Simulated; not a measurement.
# CaPb: energy over two strains, part 2 of 2

Aim: map the energy of CaPb (P4/mmm, No. 123; 2 atoms in the cell) over two coordinates, and find its wells, ridges and stiffness.

DFT PBEsol, scalar-relativistic, plane waves, PAW.

### Step 6. The run at (−1.33 %, −1.33 %)

Contents of input.yaml:

```yaml
crystal:
  lattice:
    - [3.4805533167, 0.0, 0.0]
    - [0.0, 3.4805533167, 0.0]
    - [0.0, 0.0, 4.589658565]
  atoms:
    - { symbol: Ca, position: [0.0, 0.0, 0.0] }
    - { symbol: Pb, position: [0.5, 0.5, 0.5] }
basis:
  ecutwfc: 420
kpoints:
  mp_grid: { grid: [12, 12, 10] }
hamiltonian:
  xc: pbesol
scf:
  occupations: { method: gaussian, width: 0.15 }
output:
  forces: true
  stress: true
  eigenvalues: true
  write_density: true
  write_potential: true
  elf: true
  volumetric_format: npy
```

On the command line:

```sh
> dft run input.yaml --threads 1 --pin off --max-ram 2048MiB --backend cpu --events-out ev --progress --plain --runs-dir out
```

Output, shortened:

```text
Warning: RAYON_NUM_THREADS=1 ignored (pool sized by the plan → 1); use --threads N
[...]
[... 4 set-up lines as earlier in the session ...]
[...]
Crystal: 2 atoms, lattice volume = 55.600 Å³
Basis set: ecut = 420 eV, 1067 PW (Γ), exchange–correlation on 48×48×64 points (8 copies of the dense FFT grid, shifted against one another)
Bands: 16, of which v1, the nominal top of the filled ones, is band 12 counted from 1 (11 counted from 0)
[... 1 set-up line as earlier in the session ...]
Space group: P4/mmm (ITA 123), of the structure as read, at distance tolerance 3.8e-5 Å
k-points: 168 of 1440
[...]
SCF iter   1: F=—  HF=-13549.824929 eV  |F-HF|=—  |Δ(HF+E_count)|=         —  Δρ=3.07e-3  dr2=5.24e-3  ethr=1.77e-3  ⟨swp⟩=7.3  Hψ=16721  notcnv=0
[...]
SCF iter   7: F=-13549.823753 eV  HF=-13549.823753 eV  |F-HF|=1.03e-8  |Δ(HF+E_count)|=   7.41e-8  Δρ=3.77e-6  dr2=1.63e-8  ethr=4.17e-10  ⟨swp⟩=9.2  Hψ=17507  notcnv=0
[...]
SCF converged after 7 iterations
Free energy (F): -13549.823753 eV
[...]
E sigma→0 (E₀):  -13549.820537 eV
Entropy (-TS):   -0.006432 eV (-3.216 meV/atom)
Fermi energy:    10.135473 eV
[...]
--- Forces (eV/Å), atoms counted from 1 ---
  atom   1  Ca    -0.00000000    -0.00000000     0.00000000
  atom   2  Pb     0.00000000    -0.00000000     0.00000000
[...]
--- Stress (GPa, compression-positive) ---
        1.254844       0.000000       0.000000
        0.000000       1.254844       0.000000
        0.000000       0.000000       0.679999
  P = ⅓ Tr σ = 1.0632 GPa (10.632 kbar)
--- Band table (eV; the first three rows and the last of 168) ---
  k-point 0: bands = ["-31.1501", "-12.2409", "-12.1673", "-12.1673", "-6.6781", "-6.4850", "-6.3895", "-6.3895", "-6.3881", "-0.1632", "9.2983", "9.9512", "11.2294", "13.7269", "13.7269", "14.0319"]
[...]
```

Run time: 10 s. Hardware: 1 thread of Arm Neoverse V1, shared host; peak memory 0.39 GiB.

Density in a lattice plane of the grid's cell (edges 3.48 and 4.59 Å, at 0.000 of the third edge), which holds Ca.

Values in e/Å³, 12 rows by 10 columns:
```
5.06 3.58 1.20 0.22 0.07 0.06 0.07 0.22 1.20 3.58
1.36 0.92 0.33 0.11 0.07 0.07 0.07 0.11 0.33 0.92
0.18 0.14 0.10 0.09 0.09 0.09 0.09 0.09 0.10 0.14
0.06 0.06 0.07 0.09 0.11 0.11 0.11 0.09 0.07 0.06
0.05 0.06 0.08 0.10 0.12 0.13 0.12 0.10 0.08 0.06
0.05 0.06 0.08 0.10 0.13 0.14 0.13 0.10 0.08 0.06
0.05 0.06 0.08 0.10 0.12 0.13 0.12 0.10 0.08 0.06
0.06 0.06 0.07 0.09 0.11 0.11 0.11 0.09 0.07 0.06
0.18 0.14 0.10 0.09 0.09 0.09 0.09 0.09 0.10 0.14
1.36 0.92 0.33 0.11 0.07 0.07 0.07 0.11 0.33 0.92
5.06 3.58 1.20 0.22 0.07 0.06 0.07 0.22 1.20 3.58
6.94 5.35 1.91 0.31 0.07 0.05 0.07 0.31 1.91 5.35
```
Columns run along the first of these edges and rows up along the second, over one cell in 10 and 12 even steps from the bottom left corner. Atoms in the plane (fractional): Ca at (0.00, 0.00).

ELF in the same plane.

Ten even steps from '0' (0.03) to '9' (0.86):
```
999984000000048999
999962000100026999
998630001210003689
554200012321000245
110000123332100001
000001233333210000
000112333333321100
001122333333322110
111222233333222211
111222222322222211
111222233333222211
001122333333322110
000112333333321100
000001233333210000
110000123332100001
554200012321000245
998630001210003689
999962000100026999
999984000000048999
899995000000059999
```
Columns run along the first of these edges and rows up along the second, over one cell in 18 and 20 even steps from the bottom left corner. Atoms in the plane (fractional): Ca at (0.00, 0.00).

Both are smooth fields of the valence electrons: close to the nuclei they are not physical.

The highest ELF values outside the cores: 0.55 beside Pb, off the lines to its neighbours, 1.6 Å from Pb.

That is 2.9 meV/atom from the zero.

### Step 7. Grid point (−1.33 %, 1.33 %)

input.yaml: that of step 6 with these lines changed.

```diff
@@ -3,3 +3,3 @@
     - [3.4805533167, 0.0, 0.0]
-    - [0.0, 3.4805533167, 0.0]
+    - [0.0, 3.5743839827, 0.0]
     - [0.0, 0.0, 4.589658565]
@@ -20,5 +20 @@
   eigenvalues: true
-  write_density: true
-  write_potential: true
-  elf: true
-  volumetric_format: npy
```

On the command line:

```sh
> dft run input.yaml --threads 1 --pin off --max-ram 2048MiB --backend cpu --events-out ev --progress --plain --runs-dir out
```

Output, shortened:

```text
Warning: RAYON_NUM_THREADS=1 ignored (pool sized by the plan → 1); use --threads N
[...]
[... 4 set-up lines as earlier in the session ...]
[...]
Crystal: 2 atoms, lattice volume = 57.099 Å³
Basis set: ecut = 420 eV, 1127 PW (Γ), exchange–correlation on 48×48×64 points (8 copies of the dense FFT grid, shifted against one another)
Bands: 16, of which v1, the nominal top of the filled ones, is band 12 counted from 1 (11 counted from 0)
Symmetry: 8 space group operations
Space group: Pmmm (ITA 47), of the structure as read, at distance tolerance 3.9e-5 Å
k-points: 294 of 1440
[...]
SCF iter   1: F=—  HF=-13549.826052 eV  |F-HF|=—  |Δ(HF+E_count)|=         —  Δρ=2.93e-3  dr2=4.88e-3  ethr=1.77e-3  ⟨swp⟩=7.3  Hψ=29312  notcnv=0
[...]
SCF iter   7: F=-13549.824974 eV  HF=-13549.824974 eV  |F-HF|=9.44e-9  |Δ(HF+E_count)|=   7.11e-8  Δρ=3.72e-6  dr2=1.59e-8  ethr=4.17e-10  ⟨swp⟩=5.4  Hψ=19752  notcnv=0
[...]
SCF converged after 7 iterations
Free energy (F): -13549.824974 eV
[...]
E sigma→0 (E₀):  -13549.821252 eV
Entropy (-TS):   -0.007445 eV (-3.723 meV/atom)
Fermi energy:    9.763953 eV
[...]
--- Forces (eV/Å), atoms counted from 1 ---
  atom   1  Ca    -0.00000000     0.00000000     0.00000000
  atom   2  Pb     0.00000000     0.00000000    -0.00000000
[...]
--- Stress (GPa, compression-positive) ---
        1.036871       0.000000       0.000000
        0.000000      -0.887006       0.000000
        0.000000       0.000000      -0.088887
  P = ⅓ Tr σ = 0.0203 GPa (0.203 kbar)
--- Band table (eV; the first three rows and the last of 294) ---
  k-point 0: bands = ["-31.5374", "-12.6226", "-12.5674", "-12.5544", "-6.9828", "-6.8006", "-6.7275", "-6.7250", "-6.7139", "-0.3681", "9.0609", "9.6873", "10.9039", "12.9102", "13.5117", "13.5525"]
[...]
```

It took 13 s on 1 thread of Arm Neoverse V1, shared host; peak memory 0.48 GiB.

Energy on the map's scale: 2.3 meV/atom.

### Step 8. The run at (−1.33 %, 4.00 %)

input.yaml: that of step 7 with these lines changed.

```diff
@@ -3,3 +3,3 @@
     - [3.4805533167, 0.0, 0.0]
-    - [0.0, 3.5743839827, 0.0]
+    - [0.0, 3.6685673957, 0.0]
     - [0.0, 0.0, 4.589658565]
@@ -20 +20,5 @@
   eigenvalues: true
+  write_density: true
+  write_potential: true
+  elf: true
+  volumetric_format: npy
```

On the command line:

```sh
> dft run input.yaml --threads 1 --pin off --max-ram 2048MiB --backend cpu --events-out ev --progress --plain --runs-dir out
```

Output, shortened:

```text
[...]
SCF converged after 7 iterations
Free energy (F): -13549.808617 eV
[...]
E sigma→0 (E₀):  -13549.804606 eV
Entropy (-TS):   -0.008022 eV (-4.011 meV/atom)
Fermi energy:    9.397004 eV
[...]
--- Forces (eV/Å), atoms counted from 1 ---
  atom   1  Ca     0.00000000     0.00000000     0.00000000
  atom   2  Pb    -0.00000000     0.00000000     0.00000000
[...]
--- Stress (GPa, compression-positive) ---
        0.791037       0.000000       0.000000
        0.000000      -2.529524       0.000000
        0.000000       0.000000      -0.872973
  P = ⅓ Tr σ = -0.8705 GPa (-8.705 kbar)
--- Band table (eV; the first three rows and the last of 294) ---
  k-point 0: bands = ["-31.9125", "-12.9911", "-12.9511", "-12.9290", "-7.2801", "-7.1042", "-7.0497", "-7.0452", "-7.0259", "-0.5681", "8.8339", "9.4330", "10.5803", "12.1546", "13.0991", "13.1751"]
[...]
```

Run time: 19 s. Hardware: 1 thread of Arm Neoverse V1, shared host; peak memory 0.47 GiB.

Density in a lattice plane of the grid's cell (edges 3.48 and 4.59 Å, at 0.000 of the third edge), which holds Ca.

Values in e/Å³, 12 rows by 10 columns:
```
5.06 3.58 1.20 0.21 0.07 0.05 0.07 0.21 1.20 3.58
1.36 0.91 0.33 0.11 0.07 0.07 0.07 0.11 0.33 0.91
0.18 0.14 0.09 0.08 0.08 0.08 0.08 0.08 0.09 0.14
0.05 0.06 0.07 0.08 0.09 0.10 0.09 0.08 0.07 0.06
0.05 0.05 0.07 0.08 0.10 0.11 0.10 0.08 0.07 0.05
0.05 0.05 0.07 0.09 0.11 0.11 0.11 0.09 0.07 0.05
0.05 0.05 0.07 0.08 0.10 0.11 0.10 0.08 0.07 0.05
0.05 0.06 0.07 0.08 0.09 0.10 0.09 0.08 0.07 0.06
0.18 0.14 0.09 0.08 0.08 0.08 0.08 0.08 0.09 0.14
1.36 0.91 0.33 0.11 0.07 0.07 0.07 0.11 0.33 0.91
5.06 3.58 1.20 0.21 0.07 0.05 0.07 0.21 1.20 3.58
6.94 5.35 1.91 0.31 0.07 0.05 0.07 0.31 1.91 5.35
```
Columns run along the first of these edges and rows up along the second, over one cell in 10 and 12 even steps from the bottom left corner. Atoms in the plane (fractional): Ca at (0.00, 0.00).

ELF in the same plane.

Values, 12 rows by 10 columns:
```
0.85 0.86 0.74 0.20 0.05 0.10 0.05 0.20 0.74 0.86
0.77 0.69 0.32 0.07 0.13 0.24 0.13 0.07 0.32 0.69
0.14 0.10 0.06 0.13 0.28 0.35 0.28 0.13 0.06 0.10
0.04 0.06 0.14 0.25 0.32 0.34 0.32 0.25 0.14 0.06
0.12 0.14 0.21 0.26 0.29 0.30 0.29 0.26 0.21 0.14
0.14 0.17 0.22 0.26 0.27 0.28 0.27 0.26 0.22 0.17
0.12 0.14 0.21 0.26 0.29 0.30 0.29 0.26 0.21 0.14
0.04 0.06 0.14 0.25 0.32 0.34 0.32 0.25 0.14 0.06
0.14 0.10 0.06 0.13 0.28 0.35 0.28 0.13 0.06 0.10
0.77 0.69 0.32 0.07 0.13 0.24 0.13 0.07 0.32 0.69
0.85 0.86 0.74 0.20 0.05 0.10 0.05 0.20 0.74 0.86
0.74 0.83 0.81 0.31 0.03 0.05 0.03 0.31 0.81 0.83
```
Columns run along the first of these edges and rows up along the second, over one cell in 10 and 12 even steps from the bottom left corner. Atoms in the plane (fractional): Ca at (0.00, 0.00).

Both are smooth fields of the valence electrons: close to the nuclei they are not physical.

Outside the cores ELF peaks at 0.53 beside Pb, off the lines to its neighbours, 1.6 Å from Pb.

Energy on the map's scale: 10.5 meV/atom.

### Step 9. Point (1.33 %, 1.33 %)

input.yaml: that of step 8 with these lines changed.

```diff
@@ -2,4 +2,4 @@
   lattice:
-    - [3.4805533167, 0.0, 0.0]
-    - [0.0, 3.6685673957, 0.0]
+    - [3.5743839827, 0.0, 0.0]
+    - [0.0, 3.5743839827, 0.0]
     - [0.0, 0.0, 4.589658565]
```

On the command line:

```sh
> dft run input.yaml --threads 1 --pin off --max-ram 2048MiB --backend cpu --events-out ev --progress --plain --runs-dir out
```

Output, shortened:

```text
[...]
SCF converged after 7 iterations
Free energy (F): -13549.824263 eV
[...]
E sigma→0 (E₀):  -13549.820426 eV
Entropy (-TS):   -0.007675 eV (-3.837 meV/atom)
Fermi energy:    9.430325 eV
[...]
--- Forces (eV/Å), atoms counted from 1 ---
  atom   1  Ca    -0.00000000    -0.00000000     0.00000000
  atom   2  Pb     0.00000000     0.00000000     0.00000000
[...]
--- Stress (GPa, compression-positive) ---
       -1.086086       0.000000       0.000000
        0.000000      -1.086086       0.000000
        0.000000       0.000000      -0.614751
  P = ⅓ Tr σ = -0.9290 GPa (-9.290 kbar)
--- Band table (eV; the first three rows and the last of 168) ---
  k-point 0: bands = ["-31.9166", "-12.9965", "-12.9460", "-12.9460", "-7.2779", "-7.1100", "-7.0550", "-7.0435", "-7.0435", "-0.5659", "8.8339", "9.4339", "10.5957", "12.7005", "12.7005", "13.1939"]
[...]
```

Run time: 9.9 s. Hardware: 1 thread of Arm Neoverse V1, shared host; peak memory 0.39 GiB.

On the map this point reads 2.6 meV/atom.

### Step 10. Grid point (4.00 %, 4.00 %)

input.yaml: that of step 9 with these lines changed.

```diff
@@ -2,4 +2,4 @@
   lattice:
-    - [3.5743839827, 0.0, 0.0]
-    - [0.0, 3.5743839827, 0.0]
+    - [3.6685673957, 0.0, 0.0]
+    - [0.0, 3.6685673957, 0.0]
     - [0.0, 0.0, 4.589658565]
@@ -20,5 +20 @@
   eigenvalues: true
-  write_density: true
-  write_potential: true
-  elf: true
-  volumetric_format: npy
```

On the command line:

```sh
> dft run input.yaml --threads 1 --pin off --max-ram 2048MiB --backend cpu --events-out ev --progress --plain --runs-dir out
```

Output, shortened:

```text
Warning: RAYON_NUM_THREADS=1 ignored (pool sized by the plan → 1); use --threads N
[...]
[... 4 set-up lines as earlier in the session ...]
[...]
Crystal: 2 atoms, lattice volume = 61.769 Å³
Basis set: ecut = 420 eV, 1207 PW (Γ), exchange–correlation on 50×50×64 points (8 copies of the dense FFT grid, shifted against one another)
Bands: 16, of which v1, the nominal top of the filled ones, is band 12 counted from 1 (11 counted from 0)
[... 1 set-up line as earlier in the session ...]
Space group: P4/mmm (ITA 123), of the structure as read, at distance tolerance 4.0e-5 Å
k-points: 168 of 1440
[...]
SCF iter   1: F=—  HF=-13549.786008 eV  |F-HF|=—  |Δ(HF+E_count)|=         —  Δρ=2.78e-3  dr2=5.47e-3  ethr=1.77e-3  ⟨swp⟩=7.0  Hψ=16373  notcnv=0
[...]
SCF iter   7: F=-13549.784719 eV  HF=-13549.784719 eV  |F-HF|=4.93e-9  |Δ(HF+E_count)|=   3.42e-8  Δρ=3.64e-6  dr2=1.38e-8  ethr=4.17e-10  ⟨swp⟩=5.0  Hψ=10997  notcnv=0
[...]
SCF converged after 7 iterations
Free energy (F): -13549.784719 eV
[...]
E sigma→0 (E₀):  -13549.779750 eV
Entropy (-TS):   -0.009937 eV (-4.968 meV/atom)
Fermi energy:    8.771732 eV
[...]
--- Forces (eV/Å), atoms counted from 1 ---
  atom   1  Ca    -0.00000000     0.00000000     0.00000000
  atom   2  Pb     0.00000000     0.00000000     0.00000000
[...]
--- Stress (GPa, compression-positive) ---
       -2.843504       0.000000       0.000000
        0.000000      -2.843504       0.000000
        0.000000       0.000000      -1.665841
  P = ⅓ Tr σ = -2.4509 GPa (-24.509 kbar)
--- Band table (eV; the first three rows and the last of 168) ---
  k-point 0: bands = ["-32.6403", "-13.7101", "-13.6769", "-13.6769", "-7.8476", "-7.7022", "-7.6773", "-7.6573", "-7.6573", "-0.9473", "8.4070", "8.9551", "10.0006", "11.7526", "11.7526", "12.1737"]
[...]
```

Run time: 8.5 s. Hardware: 1 thread of Arm Neoverse V1, shared host; peak memory 0.41 GiB.

On the map this point reads 22.4 meV/atom.

### Step 11. The run at (1.33 %, 4.00 %)

input.yaml: that of step 10 with these lines changed.

```diff
@@ -2,3 +2,3 @@
   lattice:
-    - [3.6685673957, 0.0, 0.0]
+    - [3.5743839827, 0.0, 0.0]
     - [0.0, 3.6685673957, 0.0]
```

On the command line:

```sh
> dft run input.yaml --threads 1 --pin off --max-ram 2048MiB --backend cpu --events-out ev --progress --plain --runs-dir out
```

Output, shortened:

```text
[...]
SCF converged after 7 iterations
Free energy (F): -13549.805753 eV
[...]
E sigma→0 (E₀):  -13549.801577 eV
Entropy (-TS):   -0.008351 eV (-4.175 meV/atom)
Fermi energy:    9.083568 eV
[...]
--- Forces (eV/Å), atoms counted from 1 ---
  atom   1  Ca     0.00000000     0.00000000     0.00000000
  atom   2  Pb     0.00000000     0.00000000     0.00000000
[...]
--- Stress (GPa, compression-positive) ---
       -1.299093       0.000000       0.000000
        0.000000      -2.681653       0.000000
        0.000000       0.000000      -1.226339
  P = ⅓ Tr σ = -1.7357 GPa (-17.357 kbar)
--- Band table (eV; the first three rows and the last of 294) ---
  k-point 0: bands = ["-32.2822", "-13.3565", "-13.3198", "-13.3109", "-7.5673", "-7.4092", "-7.3696", "-7.3594", "-7.3491", "-0.7599", "8.6159", "9.1897", "10.2897", "11.9497", "12.4979", "12.6732"]
[...]
```

Run time: 14 s. Hardware: 1 thread of Arm Neoverse V1, shared host; peak memory 0.49 GiB.

That is 11.9 meV/atom from the zero.

### Step 12. The run at (0.00 %, 4.00 %)

input.yaml: that of step 11 with these lines changed.

```diff
@@ -2,3 +2,3 @@
   lattice:
-    - [3.5743839827, 0.0, 0.0]
+    - [3.5274686497, 0.0, 0.0]
     - [0.0, 3.6685673957, 0.0]
```

On the command line:

```sh
> dft run input.yaml --threads 1 --pin off --max-ram 2048MiB --backend cpu --events-out ev --progress --plain --runs-dir out
```

Output, shortened:

```text
Warning: RAYON_NUM_THREADS=1 ignored (pool sized by the plan → 1); use --threads N
[...]
[... 4 set-up lines as earlier in the session ...]
[...]
Crystal: 2 atoms, lattice volume = 59.394 Å³
Basis set: ecut = 420 eV, 1181 PW (Γ), exchange–correlation on 48×50×64 points (8 copies of the dense FFT grid, shifted against one another)
Bands: 16, of which v1, the nominal top of the filled ones, is band 12 counted from 1 (11 counted from 0)
[... 2 set-up lines as earlier in the session ...]
k-points: 294 of 1440
[...]
SCF iter   1: F=—  HF=-13549.810706 eV  |F-HF|=—  |Δ(HF+E_count)|=         —  Δρ=2.79e-3  dr2=4.71e-3  ethr=1.77e-3  ⟨swp⟩=7.3  Hψ=29147  notcnv=0
[...]
SCF iter   7: F=-13549.809763 eV  HF=-13549.809763 eV  |F-HF|=9.65e-9  |Δ(HF+E_count)|=   6.79e-8  Δρ=3.84e-6  dr2=1.78e-8  ethr=4.17e-10  ⟨swp⟩=5.4  Hψ=20323  notcnv=0
[...]
SCF converged after 7 iterations
Free energy (F): -13549.809763 eV
[...]
E sigma→0 (E₀):  -13549.805708 eV
Entropy (-TS):   -0.008110 eV (-4.055 meV/atom)
Fermi energy:    9.239180 eV
[...]
--- Forces (eV/Å), atoms counted from 1 ---
  atom   1  Ca     0.00000000     0.00000000     0.00000000
  atom   2  Pb    -0.00000000     0.00000000     0.00000000
[...]
--- Stress (GPa, compression-positive) ---
       -0.308611       0.000000       0.000000
        0.000000      -2.612204       0.000000
        0.000000       0.000000      -1.049721
  P = ⅓ Tr σ = -1.3235 GPa (-13.235 kbar)
--- Band table (eV; the first three rows and the last of 294) ---
  k-point 0: bands = ["-32.0989", "-13.1755", "-13.1371", "-13.1221", "-7.4246", "-7.2586", "-7.2097", "-7.2064", "-7.1897", "-0.6647", "8.7235", "9.3099", "10.4345", "12.0511", "12.8927", "12.9242"]
[...]
```

It took 13 s on 1 thread of Arm Neoverse V1, shared host; peak memory 0.49 GiB.

That is 9.9 meV/atom from the zero.

### Step 13. Grid point (0.00 %, 1.33 %)

input.yaml: that of step 12 with these lines changed.

```diff
@@ -3,3 +3,3 @@
     - [3.5274686497, 0.0, 0.0]
-    - [0.0, 3.6685673957, 0.0]
+    - [0.0, 3.5743839827, 0.0]
     - [0.0, 0.0, 4.589658565]
@@ -20 +20,5 @@
   eigenvalues: true
+  write_density: true
+  write_potential: true
+  elf: true
+  volumetric_format: npy
```

On the command line:

```sh
> dft run input.yaml --threads 1 --pin off --max-ram 2048MiB --backend cpu --events-out ev --progress --plain --runs-dir out
```

Output, shortened:

```text
[...]
SCF converged after 7 iterations
Free energy (F): -13549.827172 eV
[...]
E sigma→0 (E₀):  -13549.823429 eV
Entropy (-TS):   -0.007487 eV (-3.744 meV/atom)
Fermi energy:    9.598513 eV
[...]
--- Forces (eV/Å), atoms counted from 1 ---
  atom   1  Ca    -0.00000000    -0.00000000     0.00000000
  atom   2  Pb     0.00000000    -0.00000000     0.00000000
[...]
--- Stress (GPa, compression-positive) ---
       -0.099475      -0.000000       0.000000
       -0.000000      -0.979457       0.000000
        0.000000       0.000000      -0.343040
  P = ⅓ Tr σ = -0.4740 GPa (-4.740 kbar)
--- Band table (eV; the first three rows and the last of 294) ---
  k-point 0: bands = ["-31.7290", "-12.8115", "-12.7587", "-12.7528", "-7.1311", "-6.9568", "-6.8921", "-6.8870", "-6.8807", "-0.4675", "8.9461", "9.5592", "10.7492", "12.8043", "13.0978", "13.3904"]
[...]
```

Run time: 18 s. Hardware: 1 thread of Arm Neoverse V1, shared host; peak memory 0.47 GiB.

Energy on the map's scale: 1.2 meV/atom.

### Step 14. All points together

28 points were computed, 21 more follow by symmetry. Energies in meV/atom, from the relaxed crystal:

```
normal strain along y (%) ↓, normal strain along x (%) →  −4.00  −2.67  −1.33  0.00  1.33  2.67  4.00
                                                    4.00   20.5   13.9   10.5   9.9  11.9  16.2  22.4
                                                    2.67   16.1    9.2    5.4   4.6   6.3  10.3  16.2
                                                    1.33   13.5    6.3    2.3   1.2   2.6   6.3  11.9
                                                    0.00   13.1    5.6    1.3   0.0   1.2   4.6   9.9
                                                   −1.33   15.2    7.4    2.9   1.3   2.3   5.4  10.5
                                                   −2.67   20.1   12.1    7.4   5.6   6.3   9.2  13.9
                                                   −4.00   28.4   20.1   15.2  13.1  13.5  16.1  20.5
```

On the same grid, pressure (GPa):

| normal strain along y (%) ↓, normal strain along x (%) → | −4.00 | −2.67 | −1.33 | 0.00 | 1.33 | 2.67 | 4.00 |
| --- | --- | --- | --- | --- | --- | --- | --- |
| 4.00 | 0.2 | −0.4 | −0.9 | −1.3 | −1.7 | −2.1 | −2.5 |
| 2.67 | 0.6 | 0.1 | −0.4 | −0.9 | −1.4 | −1.8 | −2.1 |
| 1.33 | 1.2 | 0.6 | 0.0 | −0.5 | −0.9 | −1.4 | −1.7 |
| 0.00 | 1.7 | 1.1 | 0.5 | 0.0 | −0.5 | −0.9 | −1.3 |
| −1.33 | 2.3 | 1.7 | 1.1 | 0.5 | 0.0 | −0.4 | −0.9 |
| −2.67 | 3.0 | 2.3 | 1.7 | 1.1 | 0.6 | 0.1 | −0.4 |
| −4.00 | 3.7 | 3.0 | 2.3 | 1.7 | 1.2 | 0.6 | 0.2 |

### Step 15. Results

What follows sums up all 2 parts. Changes of volume or cell count from the first structure of part 1.

```
                                                               quantity                                                                           value
                                                           relaxed cell       a = 3.527 Å, b = 3.527 Å, c = 4.590 Å, α = 90.00°, β = 90.00°, γ = 90.00°
                                                   space group (0.01 Å)                                                                P4/mmm (No. 123)
                                                                 volume                                                                   28.55 Å³/atom
formation energy (elements from runs with the same settings, not shown)                                                                   -0.58 eV/atom
                                                           lowest point                                                  (0.00 %, 0.00 %), 0.0 meV/atom
                                                 highest computed point                              (−4.00 %, −4.00 %), 28.4 meV/atom above the lowest
                                                         pressure (GPa)  −2.5 at (4.00 %, 4.00 %) to 3.7 at (−4.00 %, −4.00 %); 0.0 at the lowest point
                                                    time for all points                                                5.8 min on 1 thread, shared host
```

**Reading.** The cell shrank by 3.0 % in volume on relaxing. The lowest computed point is at (0.00 %, 0.00 %), which is the relaxed crystal itself. No other kind of well shows on this grid. The highest computed point, (−4.00 %, −4.00 %), lies 28.4 meV/atom above the lowest. Round the minimum the two coordinates are nearly uncoupled. Spin-orbit coupling is left out for Pb.
